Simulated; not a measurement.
# CuSiO3 (Pmma): local probes and further properties, part 2 of 2

Aim: for CuSiO3 (Pmma) in the cell below, make these runs: field gradients and densities at the nuclei; the cell as listed in the source, atoms relaxed.

DFT r²SCAN, scalar-relativistic, plane waves, PAW. The steps go on from the part before. The runs add the D3(BJ) dispersion term to the functional named.

**3. The cell as listed in the source**

input.yaml

```yaml
crystal:
  lattice:
    - [8.958139, 0.0, 0.0]
    - [0.0, 2.860253, 0.0]
    - [0.0, 0.0, 4.918236]
  atoms:
    - { symbol: Si, position: [0.7499999944, 0.5, 0.9105110191] }
    - { symbol: Si, position: [0.2500000056, 0.5, 0.0894889809] }
    - { symbol: Cu, position: [0.5, 0.0, 0.5], spin: 0.78 }
    - { symbol: Cu, position: [0.0, 0.0, 0.5], spin: -0.78 }
    - { symbol: O, position: [0.5941675684, 0.5, 0.7156325626] }
    - { symbol: O, position: [0.4058324316, 0.5, 0.2843674374] }
    - { symbol: O, position: [0.9058324259, 0.5, 0.7156325635] }
    - { symbol: O, position: [0.0941675741, 0.5, 0.2843674365] }
    - { symbol: O, position: [0.2500000081, 0.0, 0.9011033181] }
    - { symbol: O, position: [0.7499999919, 0.0, 0.0988966819] }
basis:
  ecutwfc: 500
  ecutrho_ratio: 4
kpoints:
  mp_grid: { grid: [4, 8, 4] }
hamiltonian:
  xc: r2scan
  dispersion: d3bj
scf:
  occupations: { method: gaussian, width: 0.05 }
output:
  forces: true
  stress: true
  eigenvalues: true
  populations: true
  efg:
    contact_densities: true
    quadrupole_moments_barn: { Cu: -0.22, O: -0.02558 }
magnetization:
  spin_polarized: true
relax:
  f_tol: 0.01
  max_steps: 40
```

On the command line:

```bash
$ dft run input.yaml --threads 4 --pin off --max-ram 10240MiB --backend cpu --events-out ev --progress --plain --runs-dir out
```

Log:

```text
Warning: the engine holds no damping parameters fitted to this dispersion correction and functional, so the run takes those fitted to r2scan beside the three-body term, which d3bj leaves out (hamiltonian.dispersion, under Limitations)
Warning: output.stress: scf.convergence.dr2_threshold = 1e-7 eV (the SCF's general default) is looser than the 1e-9 eV advised for a printed stress (1e-10 eV for each atom of the cell: 10). What an SCF threshold leaves in a stress goes as its square root, and in the free energy as the threshold itself, and one threshold admits the most on a small cell: of the crystals measured, under no hybrid functional and no lock of the moments, on runs that ended without the residual-converged pass, on stresses that held no estimate of that error, the worst erred by over 100 MPa in a component at 1e-7 eV an atom and by under 5 at 1e-10. Every solve of this run answers to scf.convergence.dr2_threshold, and the tensor of one is reported: a single SCF on the reported geometry and on this run's grids (its basis.xc_grid and basis.ecutrho_ratio typed), with scf.convergence.dr2_threshold at 1e-9 eV or tighter, prints it and tightens no other solve. Else set scf.convergence.dr2_threshold to 1e-9 eV or tighter. The threshold is an SCF's pass mark: one that does not reach it within its budget of iterations ends unconverged, or closes short of it on a stop that the run arms, and scf.convergence.dr2_threshold's page says what that costs each kind of run
Warning: RAYON_NUM_THREADS=4 ignored (pool sized by the plan → 4); use --threads N
Engine: dft, aarch64-unknown-linux-gnu
Pseudopotentials: kind: paw
Pseudopotential: Si, paw, valence charge 4, recommended cutoff 500 eV (meta_gga), Si.paw
Pseudopotential: Cu, paw, valence charge 19, recommended cutoff 500 eV (meta_gga), Cu.paw
Pseudopotential: O, paw, valence charge 6, recommended cutoff 500 eV (meta_gga), O.paw
Functional definition: r2SCAN
  parameter k0 = 0.174
  parameter k1 = 0.065
  parameter a1 = 4.9479
  exchange = r2scan_x(k0 = k0, k1 = k1, a1 = a1)
  correlation = r2scan_c
Crystal: 10 atoms, lattice volume = 126.018 Å³
Basis set: ecut = 500 eV, 3203 PW (Γ), exchange–correlation on 288×96×144 points (64 copies of the dense FFT grid, shifted against one another)
Bands: 52, of which v1, the nominal top of the filled ones, is band 41 counted from 1 (40 counted from 0)
Symmetry: 4 space group operations
Space group: P2/m (ITA 10), of the structure as read, at distance tolerance 5.0e-5 Å
Magnetic group: BNS 51.296 (UNI 394), of the structure as read, at distance tolerance 5.0e-5 Å
k-points: 50 of 128
Non-local potential: Si, projectors of the file, l = 0: 2, l = 1: 2, l = 2: 2
Non-local potential: Cu, projectors of the file, l = 0: 3, l = 1: 2, l = 2: 3, l = 3: 1
Non-local potential: O, projectors of the file, l = 0: 2, l = 1: 2, l = 2: 1
PAW form: soft (Blöchl's): semilocal exchange-correlation on the pseudo side does not see the compensation charge
PAW frozen core: Si, regenerated for the run's functional (the file was generated under x = pbe(κ = 0.804, μ = 0.2195149727645171), c = pbe(β = 0.06672455060314922))
PAW frozen core: Cu, regenerated for the run's functional (the file was generated under x = pbe(κ = 0.804, μ = 0.2195149727645171), c = pbe(β = 0.06672455060314922))
PAW frozen core: O, regenerated for the run's functional (the file was generated under x = pbe(κ = 0.804, μ = 0.2195149727645171), c = pbe(β = 0.06672455060314922))
PAW one-centre angular grid: Si, 302 points (default); XC on 160 Gauss nodes
PAW one-centre angular grid: Cu, 590 points (default); XC on 160 Gauss nodes
PAW one-centre angular grid: O, 302 points (default); XC on 160 Gauss nodes
Initial density: superposition of atomic densities (chi_scale 0.1, normalization cell, long waves kept (reshape's long-wave potential 0.19 eV rms))
Starting moments: Σ|m| = 1.56 μB on 2 of 10 sites
Starting magnetic order: altermagnet, d-wave, planar spin-momentum locking; spin-degenerate planes through Γ normal to [0 0 1], [1 0 0] of the run's lattice
Initial wavefunctions: pseudopotential atomic-orbital guess
Functional: x = r2scan, c = r2scan; τ floored in thin density (d = 2e-4 eV/Å³)
SCF iter   1: F=—  HF=-17959.038955 eV  |F-HF|=—  |Δ(HF+E_count)|=         —  Δρ=7.38e-2 (↑7.38e-2 ↓7.38e-2)  dr2=1.77e1  dr2_τ=1.78e-1  dr2_m=1.83e0  M=0.000 μB ∫|m|=0.434 μB  β_m=0.30  ethr=3.10e-3  ⟨swp⟩=6.1  Hψ=20593  notcnv=0  defer=115
preconditioner: auto → Resta (q_TF=auto, 2.540 Å⁻¹)  ε∞=4.2  [insulator: Δε(μ)=0.186 eV  Ē_g=15.019 eV  σ=0.050 eV  W_gap=0.99  n_scr=26 (ndim 8)  ℏωp=26.9 eV  f_vac=0.042  D(μ)=0.08/eV (n_scr^D=0)  ε∞_Penn≈4.2]
spin=Collinear: Resta preconditioning applied to the charge; magnetization (m = ρ↑ − ρ↓) channel mixes plain (no charge-response kernel on spin).
SCF iter   2: F=—  HF=-17956.351184 eV  |F-HF|=—  |Δ(HF+E_count)|=    2.69e0  Δρ=3.08e-2 (↑3.08e-2 ↓3.08e-2)  dr2=3.61e0  dr2_τ=3.84e-2  dr2_m=1.68e-1  M=0.000 μB ∫|m|=1.468 μB  β_m=0.30  ethr=3.10e-3  ⟨swp⟩=3.0  Hψ=11293  notcnv=0  defer=442  κ⁻¹=1.0e0(r=1)
SCF iter   3: F=—  HF=-17956.390177 eV  |F-HF|=—  |Δ(HF+E_count)|=   3.90e-2  Δρ=2.35e-2 (↑2.35e-2 ↓2.35e-2)  dr2=1.51e0  dr2_τ=1.88e-2  dr2_m=2.20e-1  M=-0.000 μB ∫|m|=1.871 μB  β_m=1.00  ethr=3.10e-3  ⟨swp⟩=2.6  Hψ=8562  notcnv=0  defer=370  κ⁻¹=5.5e-2(r=2)
SCF iter   4: F=—  HF=-17956.744214 eV  |F-HF|=—  |Δ(HF+E_count)|=   3.54e-1  Δρ=1.25e-2 (↑1.25e-2 ↓1.25e-2)  dr2=2.61e-1  dr2_τ=8.05e-3  dr2_m=4.60e-2  M=0.000 μB ∫|m|=2.113 μB  β_m=1.00  ethr=1.85e-3  ⟨swp⟩=3.0  Hψ=9024  notcnv=0  defer=370  κ⁻¹=2.2e-3(r=3)
SCF iter   5: F=—  HF=-17957.003750 eV  |F-HF|=—  |Δ(HF+E_count)|=   2.60e-1  Δρ=6.96e-3 (↑6.96e-3 ↓6.92e-3)  dr2=1.39e-1  dr2_τ=9.56e-4  dr2_m=1.20e-2  M=0.000 μB ∫|m|=2.167 μB  β_m=1.00  ethr=3.18e-4  ⟨swp⟩=3.0  Hψ=9975  notcnv=0  defer=394  κ⁻¹=5.5e-4(r=4)
SCF iter   6: F=—  HF=-17957.098883 eV  |F-HF|=—  |Δ(HF+E_count)|=   9.51e-2  Δρ=3.19e-3 (↑3.17e-3 ↓3.19e-3)  dr2=4.31e-2  dr2_τ=3.65e-4  dr2_m=1.59e-4  M=0.000 μB ∫|m|=2.175 μB  β_m=1.00  ethr=1.70e-4  ⟨swp⟩=2.0  Hψ=6860  notcnv=0  defer=394  κ⁻¹=6.8e-5(r=5)
SCF iter   7: F=—  HF=-17957.174434 eV  |F-HF|=—  |Δ(HF+E_count)|=   7.56e-2  Δρ=2.04e-3 (↑2.03e-3 ↓2.04e-3)  dr2=9.06e-3  dr2_τ=1.00e-4  dr2_m=9.95e-4  M=0.000 μB ∫|m|=2.177 μB  β_m=0.30  ethr=5.26e-5  ⟨swp⟩=2.1  Hψ=7931  notcnv=0  defer=391
Mixer restart at iter 7: flushing history
spin-set hold released at iteration 7 (site moments contracting): the magnetisation degrees of freedom join the quasi-Newton model from the next iteration; the mixer history was flushed
SCF iter   8: F=—  HF=-17957.221846 eV  |F-HF|=—  |Δ(HF+E_count)|=   4.74e-2  Δρ=5.14e-4 (↑5.14e-4 ↓5.14e-4)  dr2=4.71e-4  dr2_τ=2.33e-5  dr2_m=7.01e-5  M=0.000 μB ∫|m|=2.184 μB  β_m=0.30  ethr=1.10e-5  ⟨swp⟩=2.0  Hψ=10163  notcnv=0  defer=388  κ⁻¹=1.0e0(r=1)
SCF iter   9: F=—  HF=-17957.249294 eV  |F-HF|=—  |Δ(HF+E_count)|=   2.74e-2  Δρ=5.09e-4 (↑5.09e-4 ↓5.09e-4)  dr2=3.07e-4  dr2_τ=4.85e-6  dr2_m=1.39e-4  M=0.000 μB ∫|m|=2.188 μB  β_m=0.30  ethr=5.75e-7  ⟨swp⟩=2.0  Hψ=9013  notcnv=0  defer=388  κ⁻¹=1.2e-2(r=2)
SCF iter  10: F=—  HF=-17957.258070 eV  |F-HF|=—  |Δ(HF+E_count)|=   8.78e-3  Δρ=4.98e-4 (↑4.98e-4 ↓4.98e-4)  dr2=2.28e-4  dr2_τ=3.85e-6  dr2_m=1.72e-4  M=0.000 μB ∫|m|=2.190 μB  β_m=0.30  ethr=3.74e-7  ⟨swp⟩=2.0  Hψ=8860  notcnv=0  defer=388  κ⁻¹=5.0e-4(r=3)
SCF iter  11: F=—  HF=-17957.272684 eV  |F-HF|=—  |Δ(HF+E_count)|=   1.46e-2  Δρ=2.85e-4 (↑2.85e-4 ↓2.85e-4)  dr2=5.70e-5  dr2_τ=1.31e-6  dr2_m=7.00e-5  M=0.000 μB ∫|m|=2.196 μB  β_m=0.30  ethr=2.78e-7  ⟨swp⟩=2.3  Hψ=9052  notcnv=0  defer=388  κ⁻¹=1.2e-4(r=4)
SCF iter  12: F=—  HF=-17957.274780 eV  |F-HF|=—  |Δ(HF+E_count)|=   2.10e-3  Δρ=5.86e-5 (↑5.86e-5 ↓5.86e-5)  dr2=8.23e-6  dr2_τ=1.43e-7  dr2_m=1.02e-6  M=0.000 μB ∫|m|=2.200 μB  β_m=0.30  ethr=6.95e-8  ⟨swp⟩=2.4  Hψ=9120  notcnv=0  defer=388  κ⁻¹=3.9e-5(r=5)
SCF iter  13: F=—  HF=-17957.274867 eV  |F-HF|=—  |Δ(HF+E_count)|=   8.62e-5  Δρ=2.28e-5 (↑2.28e-5 ↓2.28e-5)  dr2=7.91e-7  dr2_τ=1.52e-8  dr2_m=4.00e-7  M=0.000 μB ∫|m|=2.201 μB  β_m=0.30  ethr=3.05e-9  ⟨swp⟩=13.6  Hψ=27550  notcnv=0  κ⁻¹=1.5e-5(r=6)
SCF iter  14: F=—  HF=-17957.274854 eV  |F-HF|=—  |Δ(HF+E_count)|=   1.22e-5  Δρ=1.59e-5 (↑1.59e-5 ↓1.59e-5)  dr2=3.00e-7  dr2_τ=1.06e-8  dr2_m=2.07e-7  M=0.000 μB ∫|m|=2.201 μB  β_m=0.30  ethr=9.65e-10  ⟨swp⟩=4.0  Hψ=16800  notcnv=0  κ⁻¹=1.1e-5(r=7)
SCF iter  15: F=-17957.274900 eV  HF=-17957.274900 eV  |F-HF|=4.35e-7  |Δ(HF+E_count)|=   4.56e-5  Δρ=7.82e-6 (↑7.82e-6 ↓7.82e-6)  dr2=1.97e-7  dr2_τ=1.22e-9  dr2_m=2.29e-8  M=0.000 μB ∫|m|=2.201 μB  ethr=3.66e-10  ⟨swp⟩=5.2  Hψ=19361  notcnv=0
SCF 1 converged in 15 iterations: F = -17957.274900 eV  dr2 = 1.97e-7
relax step   1: F+E_penalty+E_count = -17957.27490048 eV  Δ(F+E_penalty+E_count) = +0.000e0 eV  max|allowed force component| = 1.521e0 eV/Å  Δτ_max = 0.0000 Å  (15 SCF iters, dr2 threshold 2.50e-6 eV, accepted)
[... from here on, the SCF cycles and remarks between the steps are left out ...]
relax step   2: F+E_penalty+E_count = -17957.72193310 eV  Δ(F+E_penalty+E_count) = -4.470e-1 eV  max|allowed force component| = 1.012e0 eV/Å  Δτ_max = 0.1251 Å  (7 SCF iters, dr2 threshold 1.00e-4 eV, accepted)
relax step   3: F+E_penalty+E_count = -17957.92068816 eV  Δ(F+E_penalty+E_count) = -1.988e-1 eV  max|allowed force component| = 3.812e-1 eV/Å  Δτ_max = 0.1509 Å  (8 SCF iters, dr2 threshold 6.40e-5 eV, accepted)
relax step   4: F+E_penalty+E_count = -17957.92443456 eV  Δ(F+E_penalty+E_count) = -3.746e-3 eV  max|allowed force component| = 1.306e-1 eV/Å  Δτ_max = 0.0045 Å  (4 SCF iters, dr2 threshold 2.06e-5 eV, accepted)
relax step   5: F+E_penalty+E_count = -17957.92518986 eV  Δ(F+E_penalty+E_count) = -7.553e-4 eV  max|allowed force component| = 4.009e-2 eV/Å  Δτ_max = 0.0068 Å  (6 SCF iters, dr2 threshold 2.00e-6 eV, accepted)
relax step   6: F+E_penalty+E_count = -17957.92530483 eV  Δ(F+E_penalty+E_count) = -1.150e-4 eV  max|allowed force component| = 2.046e-3 eV/Å  Δτ_max = 0.0021 Å  (5 SCF iters, dr2 threshold 1.51e-7 eV, accepted)
relax step   7: F+E_penalty+E_count = -17957.92530484 eV  Δ(F+E_penalty+E_count) = -8.742e-9 eV  max|allowed force component| = 2.060e-3 eV/Å  Δτ_max = 0.0000 Å  (2 SCF iters, accepted)
iter 1 solved again at ethr=1.14e-10 eV; its pass at ethr=3.10e-3 eV (dr2=9.32e-8 eV) is discarded
SCF iter   1: F=—  HF=-17957.925305 eV  |F-HF|=—  |Δ(HF+E_count)|=         —  Δρ=5.19e-6 (↑5.19e-6 ↓5.19e-6)  dr2=9.31e-8  dr2_τ=1.25e-9  dr2_m=1.86e-9  M=0.000 μB ∫|m|=2.201 μB  β_m=0.30  ethr=1.14e-10  ⟨swp⟩=1.0  Hψ=14488  notcnv=0
spin=Collinear: Resta preconditioning applied to the charge; magnetization (m = ρ↑ − ρ↓) channel mixes plain (no charge-response kernel on spin).
SCF iter   2: F=-17957.925305 eV  HF=-17957.925305 eV  |F-HF|=1.80e-8  |Δ(HF+E_count)|=   1.58e-8  Δρ=3.95e-6 (↑3.95e-6 ↓3.95e-6)  dr2=6.08e-8  dr2_τ=7.13e-10  dr2_m=1.04e-9  M=0.000 μB ∫|m|=2.201 μB  ethr=1.14e-10  ⟨swp⟩=3.0  Hψ=10367  notcnv=0
SCF 8 converged in 2 iterations: F = -17957.925305 eV  dr2 = 6.08e-8
SCF converged after 2 iterations
Stability not checked: this state was not tested for a lower state beside it, because the mixer in use, unlike msr1, does not test its closes by its own steps (another_mixer; see scf.mixing.algorithm and scf.lower_state_search)
Magnetization: 0.0000 μB (41.0000 up, 41.0000 down)
Absolute magnetization: 2.1738 μB (∫|ρ↑−ρ↓|, with the PAW one-centre terms)
Spin contamination: 0.9992 ħ² per cell (⟨S²⟩ above its minimum at these occupations)
Per-site moments (μB) at R_I (Å): [(-1.8850747718183096e-10, 0.6693248314000619), (-1.8850749197096004e-10, 0.6693248314000616), (0.7131799898077866, 0.7916067728387344), (-0.7131799888583747, 0.7916067745493098), (0.11763916844011488, 0.6693248314000619), (0.11763916844011492, 0.6693248314000616), (-0.1176391689062053, 0.6693248334834146), (-0.11763916890620517, 0.6693248334834142), (-5.099876180911215e-10, 0.6860144577902699), (-5.099876598018581e-10, 0.6860144577902695)]
Free energy (F): -17957.925305 eV
Harris-Foulkes:  -17957.925305 eV  (|F-HF|=1.80e-8)
Internal energy: -17957.925305 eV  (E = F + TS)
E sigma→0 (E₀):  -17957.925305 eV
Fermi energy:    6.383739 eV
--- Per-component energies (eV) ---
  E_band       = -1317.059098
  E_kinetic    = 1748.866297
  E_local      = -15034.662089  (includes V_loc(G=0)·N_el)
  E_nonlocal   = 1116.253888
  E_hartree    = 6483.095401
  E_xc         = -710.983648
  E_vxc        = -983.984508  (∫ρ·V_xc dr)
  E_paw        = -5349.405116  (= ΣΔE_a)
  E_vpaw       = -1193.346918  (= ΣTr[D̂ρ^β])
  E_aug_tail   = 0.006167  (compensation charges beyond the density's cutoff)
  E_vtau       = 63.614891  (kinetic-family band-sum trace: ∫τ·v_τ [+ j·A + Jᵃ·Aᵃ] dr)
  E_ewald      = -6209.318945
  E_disp       = -0.830533  (pairwise vdW)
  E_core_change = -0.946727  (= ΣΔE_core)
  E_smearing   = -0.000000  (= −TS)
  E_closure    = -0.000000  (closes the sum)
  Σ components = -17957.925305   (vs F -17957.925305, Δ=0.00e0)
--- Forces (eV/Å), atoms counted from 1 ---
  atom   1  Si     0.00000008     0.00000000    -0.00111499
  atom   2  Si    -0.00000008     0.00000000     0.00111499
  atom   3  Cu     0.00000000     0.00000000     0.00000000
  atom   4  Cu     0.00000000     0.00000000     0.00000000
  atom   5  O      0.00020535     0.00000000     0.00053027
  atom   6  O     -0.00020535     0.00000000    -0.00053027
  atom   7  O     -0.00020541     0.00000000     0.00053032
  atom   8  O      0.00020541     0.00000000    -0.00053032
  atom   9  O     -0.00000004     0.00000000    -0.00206367
  atom  10  O      0.00000004     0.00000000     0.00206367
  max |Σ_I F_I| component: 0.00e0 eV/Å
--- Stress (GPa, compression-positive) ---
       -2.314435       0.000000       0.000001
        0.000000      -5.070885       0.000000
        0.000001       0.000000      -2.575453
  P = ⅓ Tr σ = -3.3203 GPa (-33.203 kbar)
--- PAW observables at the nuclei: V_zz in 10²¹ V/m², potentials from the cell's mean, atoms counted from 1 ---
  atom   1  Si V_zz =    +2.237116   η = 0.7713   by run symmetry: allowed
            electrostatic potential = -1355.567852 V   contact ρ = 12780.916463 e/Å³   contact ρ_s (e/Å³): all electrons -0.000000, valence -0.000000
  atom   2  Si V_zz =    +2.237116   η = 0.7713   by run symmetry: allowed
            electrostatic potential = -1355.567852 V   contact ρ = 12780.916463 e/Å³   contact ρ_s (e/Å³): all electrons -0.000000, valence -0.000000
  atom   3  Cu V_zz =    -9.319825   η = 0.0326   by run symmetry: allowed   C_q = +49.5775 MHz
            electrostatic potential = -3752.260182 V   contact ρ = 147411.553576 e/Å³   contact ρ_s (e/Å³): all electrons -2.061306, valence +0.414314
  atom   4  Cu V_zz =    -9.319825   η = 0.0326   by run symmetry: allowed   C_q = +49.5775 MHz
            electrostatic potential = -3752.260182 V   contact ρ = 147411.553575 e/Å³   contact ρ_s (e/Å³): all electrons +2.061307, valence -0.414314
  atom   5  O  V_zz =    -7.043207   η = 0.6557   by run symmetry: allowed   C_q = +4.3564 MHz
            electrostatic potential = -620.782075 V   contact ρ = 2150.006849 e/Å³   contact ρ_s (e/Å³): all electrons +1.346408, valence +1.549382
  atom   6  O  V_zz =    -7.043207   η = 0.6557   by run symmetry: allowed   C_q = +4.3564 MHz
            electrostatic potential = -620.782075 V   contact ρ = 2150.006849 e/Å³   contact ρ_s (e/Å³): all electrons +1.346408, valence +1.549382
  atom   7  O  V_zz =    -7.043207   η = 0.6557   by run symmetry: allowed   C_q = +4.3564 MHz
            electrostatic potential = -620.782075 V   contact ρ = 2150.006849 e/Å³   contact ρ_s (e/Å³): all electrons -1.346408, valence -1.549382
  atom   8  O  V_zz =    -7.043207   η = 0.6557   by run symmetry: allowed   C_q = +4.3564 MHz
            electrostatic potential = -620.782075 V   contact ρ = 2150.006849 e/Å³   contact ρ_s (e/Å³): all electrons -1.346408, valence -1.549382
  atom   9  O  V_zz =    +9.136202   η = 0.6710   by run symmetry: allowed   C_q = -5.6509 MHz
            electrostatic potential = -620.253363 V   contact ρ = 2149.795082 e/Å³   contact ρ_s (e/Å³): all electrons -0.000000, valence -0.000000
  atom  10  O  V_zz =    +9.136202   η = 0.6710   by run symmetry: allowed   C_q = -5.6509 MHz
            electrostatic potential = -620.253363 V   contact ρ = 2149.795082 e/Å³   contact ρ_s (e/Å³): all electrons -0.000000, valence -0.000000
--- Band table (eV; the first three rows and the last of 100) ---
  k-point 0 ↑: bands = ["-111.2298", "-109.8647", "-67.4783", "-67.4457", "-66.1367", "-65.7363", "-65.7157", "-65.6959", "-16.1565", "-16.0125", "-14.4457", "-14.1972", "-13.9727", "-13.7259", "-2.9766", "-1.8758", "-0.9870", "-0.5386", "-0.3715", "0.0051", "0.2127", "1.0142", "1.1295", "1.1886", "1.3199", "1.5016", "2.4743", "2.5185", "2.6293", "2.8040", "2.9196", "3.0596", "3.1878", "3.2310", "3.2780", "3.6220", "3.8956", "4.2231", "4.3618", "5.0109", "5.5629", "7.7061", "9.1683", "10.7865", "12.2110", "12.7225", "12.7241", "13.7670", "14.3466", "15.6084", "17.1604", "17.4261"]
[... 3 lines left out ...]
--- Relaxed structure (7 steps of the walk, 7 accepted, 0 SCFs on fresh bases) ---
  F+E_penalty+E_count = -17957.92530484 eV   max|allowed force component| = 2.060e-3 eV/Å
  atoms:
    - { symbol: Si, position: [0.7499999991334628, 0.49999999999999994, 0.8699870395262074] }
    - { symbol: Si, position: [0.2500000008665371, 0.49999999999999994, 0.1300129604737925] }
    - { symbol: Cu, position: [0.5, 0.0, 0.49999999999999994] }
    - { symbol: Cu, position: [-4.841193790297314e-20, 0.0, 0.49999999999999994] }
    - { symbol: O, position: [0.5992144936044131, 0.49999999999999994, 0.6871863655169188] }
    - { symbol: O, position: [0.40078550639558674, 0.49999999999999994, 0.31281363448308097] }
    - { symbol: O, position: [0.9007855052385823, 0.49999999999999994, 0.6871863652400042] }
    - { symbol: O, position: [0.09921449476141793, 0.49999999999999994, 0.31281363475999574] }
    - { symbol: O, position: [0.25000000128238986, 0.0, 0.9574231984246795] }
    - { symbol: O, position: [0.74999999871761, 0.0, 0.04257680157532004] }
--- Löwdin populations: 10 sites ---
  site symbol       q [e]    m [muB]
     0     Si      2.2355    -0.0000
     1     Si      2.2355    -0.0000
     2     Cu     17.7393     0.6325
     3     Cu     17.7393    -0.6325
     4      O      6.9325     0.1646
     5      O      6.9325     0.1646
     6      O      6.9325    -0.1646
     7      O      6.9325    -0.1646
     8      O      6.8133    -0.0000
     9      O      6.8133    -0.0000
  spilling = 0.008462 (of n_electrons = 82.000000)
```

Wall time 3.1 min (4 threads of Arm Neoverse V1, shared host); peak memory 1.4 GiB.

How the relaxation went:

```tsv
step	energy from step 1 (meV/atom)	largest force component (eV/Å)
1	0.0	1.521
2	-44.7	1.012
3	-64.6	0.381
4	-65.0	0.131
5	-65.0	0.040
6	-65.0	0.002
7	-65.0	0.002
```

Step 1 is the start.

This gives: volume 12.602 Å³/atom, pressure -3.32 GPa, gap on the mesh 1.63 eV, moments in the atoms' spheres Cu 0.71, -0.71; O 0.12, -0.12 μB.

```tsv
site	Vzz (10²¹ V/m²)	η	isotope	CQ (MHz)
Si1	2.237	0.77	-	-
Si2	2.237	0.77	-	-
Cu3	-9.320	0.03	63Cu	49.58
Cu4	-9.320	0.03	63Cu	49.58
O5	-7.043	0.66	17O	4.36
O6	-7.043	0.66	17O	4.36
O7	-7.043	0.66	17O	4.36
O8	-7.043	0.66	17O	4.36
O9	9.136	0.67	17O	-5.65
O10	9.136	0.67	17O	-5.65
```

**4. Results**

This closing draws on all 2 parts.

```
                            quantity                      value
              largest field gradient  -10.01 × 10²¹ V/m² at Cu3
largest field gradient (listed cell)   -9.32 × 10²¹ V/m² at Cu3
         pressure at the listed cell                   -3.3 GPa
```

At the listed cell this level shows -3.3 GPa: it wants a smaller volume, 11.25 against 12.60 Å³/atom.
